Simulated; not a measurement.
Molecular dynamics of Cs₈In₄Ag₃Cl₂₄, charge -1

input.yaml

```yaml
accuracy: low
crystal:
  lattice:
    - [10.6804, 0.0, 0.0]
    - [0.0, 10.6804, 0.0]
    - [0.0, 0.0, 10.6804]
  atoms:
    - { symbol: Cs, position: [0.75, 0.75, 0.75] }
    - { symbol: Cs, position: [0.25, 0.25, 0.25] }
    - { symbol: In, position: [0.0, 0.0, 0.0] }
    - { symbol: Ag, position: [0.5, 0.5, 0.5] }
    - { symbol: Cl, position: [0.240636, 0.5, 0.5] }
    - { symbol: Cl, position: [0.5, 0.5, 0.240636] }
    - { symbol: Cl, position: [0.759364, 0.5, 0.5] }
    - { symbol: Cl, position: [0.5, 0.240636, 0.5] }
    - { symbol: Cl, position: [0.5, 0.759364, 0.5] }
    - { symbol: Cl, position: [0.5, 0.5, 0.759364] }
    - { symbol: Cs, position: [0.25, 0.25, 0.75] }
    - { symbol: Cs, position: [0.75, 0.75, 0.25] }
    - { symbol: In, position: [0.5, 0.5, 0.0] }
    - { symbol: Ag, position: [0.0, 0.0, 0.5] }
    - { symbol: Cl, position: [0.740636, 0.0, 0.5] }
    - { symbol: Cl, position: [0.0, 0.0, 0.240636] }
    - { symbol: Cl, position: [0.259364, 0.0, 0.5] }
    - { symbol: Cl, position: [0.0, 0.740636, 0.5] }
    - { symbol: Cl, position: [0.0, 0.259364, 0.5] }
    - { symbol: Cl, position: [0.0, 0.0, 0.759364] }
    - { symbol: Cs, position: [0.25, 0.75, 0.25] }
    - { symbol: Cs, position: [0.75, 0.25, 0.75] }
    - { symbol: In, position: [0.5, 0.0, 0.5] }
    - { symbol: Cl, position: [0.740636, 0.5, 0.0] }
    - { symbol: Cl, position: [0.0, 0.5, 0.740636] }
    - { symbol: Cl, position: [0.259364, 0.5, 0.0] }
    - { symbol: Cl, position: [0.0, 0.240636, 0.0] }
    - { symbol: Cl, position: [0.0, 0.759364, 0.0] }
    - { symbol: Cl, position: [0.0, 0.5, 0.259364] }
    - { symbol: Cs, position: [0.75, 0.25, 0.25] }
    - { symbol: Cs, position: [0.25, 0.75, 0.75] }
    - { symbol: In, position: [0.0, 0.5, 0.5] }
    - { symbol: Ag, position: [0.5, 0.0, 0.0] }
    - { symbol: Cl, position: [0.240636, 0.0, 0.0] }
    - { symbol: Cl, position: [0.5, 0.0, 0.740636] }
    - { symbol: Cl, position: [0.759364, 0.0, 0.0] }
    - { symbol: Cl, position: [0.5, 0.740636, 0.0] }
    - { symbol: Cl, position: [0.5, 0.259364, 0.0] }
    - { symbol: Cl, position: [0.5, 0.0, 0.259364] }
total_charge: -1
basis:
  ecutwfc: 420.0
kpoints:
  mp_grid: { grid: [1, 1, 1] }
hamiltonian:
  xc: pbe
  dispersion: d3bj
scf:
  occupations: { method: fermi_dirac, width: 0.05 }
  lower_state_search: "off"
md:
  timestep: 2
  n_steps: 270
  ensemble: nvt_langevin
  temperature: 500.0
  initial_velocities: maxwell_boltzmann
  seed: 548302
  friction: 0.01
```

Launched with:

```bash
$ dft run input.yaml --threads 4 --pin off --max-ram 10240MiB --backend cpu --events-out ev --progress --plain --runs-dir out
```

It starts from an unrelaxed structure (largest force component 0.57 eV/Å).

Output, in part (step lines):

```
md step     0: t =     0.00 fs  T =   487.2 K  F+E_penalty+E_count = -116496.81311067 eV  E_kin = 2.455940 eV  (8 SCF iters)
md step     1: t =     2.00 fs  T =   482.6 K  F+E_penalty+E_count = -116496.79241413 eV  E_kin = 2.433097 eV  (7 SCF iters)
md step     2: t =     4.00 fs  T =   490.0 K  F+E_penalty+E_count = -116496.76025755 eV  E_kin = 2.470113 eV  (7 SCF iters)
md step     3: t =     6.00 fs  T =   443.3 K  F+E_penalty+E_count = -116496.72003940 eV  E_kin = 2.234739 eV  (7 SCF iters)
md step     4: t =     8.00 fs  T =   427.5 K  F+E_penalty+E_count = -116496.67398822 eV  E_kin = 2.154886 eV  (7 SCF iters)
md step     5: t =    10.00 fs  T =   409.6 K  F+E_penalty+E_count = -116496.62070770 eV  E_kin = 2.065005 eV  (5 SCF iters)
md step     6: t =    12.00 fs  T =   423.2 K  F+E_penalty+E_count = -116496.56220391 eV  E_kin = 2.133452 eV  (5 SCF iters)
md step     7: t =    14.00 fs  T =   392.5 K  F+E_penalty+E_count = -116496.50062873 eV  E_kin = 1.978654 eV  (5 SCF iters)
[... lines left out ...]
```

The steps, from the saved trajectory:

| time (fs) | T (K) | potential energy less start (eV) |
| --- | --- | --- |
| 0 | 487 | 0.000 |
| 18 | 361 | 0.442 |
| 36 | 370 | 0.868 |
| 54 | 429 | 0.815 |
| 72 | 397 | 1.027 |
| 90 | 355 | 1.526 |
| 108 | 422 | 1.468 |
| 126 | 384 | 1.352 |
| 144 | 400 | 1.404 |
| 162 | 388 | 1.555 |
| 180 | 342 | 1.576 |
| 198 | 408 | 1.538 |
| 216 | 404 | 1.481 |
| 234 | 462 | 1.396 |
| 252 | 445 | 1.437 |
| 270 | 413 | 1.759 |
| 288 | 392 | 1.720 |
| 306 | 428 | 1.503 |
| 324 | 443 | 1.621 |
| 342 | 374 | 1.913 |
| 360 | 378 | 1.980 |
| 378 | 346 | 2.035 |
| 396 | 347 | 2.168 |
| 414 | 433 | 1.892 |
| 432 | 517 | 1.885 |
| 450 | 456 | 1.999 |
| 468 | 487 | 1.583 |
| 486 | 420 | 1.685 |
| 504 | 426 | 1.723 |
| 522 | 494 | 1.624 |
| 540 | 523 | 1.532 |

All steps were run. The mean temperature of the second half is 12 % below the set value. A run of 0.54 ps of so small a system gives no equilibrium averages. Limits of this set-up: coarse k mesh, a small cell, in which the defect meets its images, low accuracy level, charged cell in a uniform background, uncorrected.

Mean squared displacements from the first frame to the last, about the centre of mass: Cs 0.11 Å², In 0.02 Å², Ag 0.11 Å², Cl 0.09 Å².

Last frame:

```xyz
39
Lattice="10.6804 0.0000 0.0000 0.0000 10.6804 0.0000 0.0000 0.0000 10.6804" Properties=species:S:1:pos:R:3
Cs 7.778 7.667 8.045
Cs 2.360 2.713 2.678
In -0.219 -0.107 -0.038
Ag 4.817 5.214 5.188
Cl 2.239 5.603 5.359
Cl 5.260 5.309 2.454
Cl 7.873 5.492 5.319
Cl 5.211 2.569 5.660
Cl 4.871 8.005 5.265
Cl 5.249 5.412 8.032
Cs 2.219 2.834 7.652
Cs 7.997 7.839 2.298
In 5.269 5.266 -0.212
Ag -0.549 -0.374 5.491
Cl 7.619 -0.364 5.620
Cl -0.025 0.026 2.704
Cl 2.761 0.008 5.414
Cl -0.282 7.768 5.251
Cl -0.272 2.648 5.403
Cl -0.237 -0.707 8.075
Cs 2.649 8.061 2.643
Cs 7.923 2.565 8.064
In 5.182 -0.124 5.250
Cl 7.669 5.250 -0.054
Cl -0.353 5.371 7.785
Cl 2.741 5.100 -0.053
Cl -0.388 2.324 -0.200
Cl -0.025 8.030 0.188
Cl -0.259 5.165 2.935
Cs 7.644 2.723 3.005
Cs 2.268 7.550 7.990
In -0.287 5.181 5.333
Ag 5.058 -0.043 -0.165
Cl 2.406 -0.149 -0.463
Cl 5.067 0.027 7.796
Cl 7.923 0.025 0.113
Cl 5.024 7.892 0.160
Cl 5.500 2.689 -0.020
Cl 5.564 -0.142 2.677
```

The run took 20 min on 4 threads of Arm Neoverse V1 (shared host), peak memory 1.3 GiB.
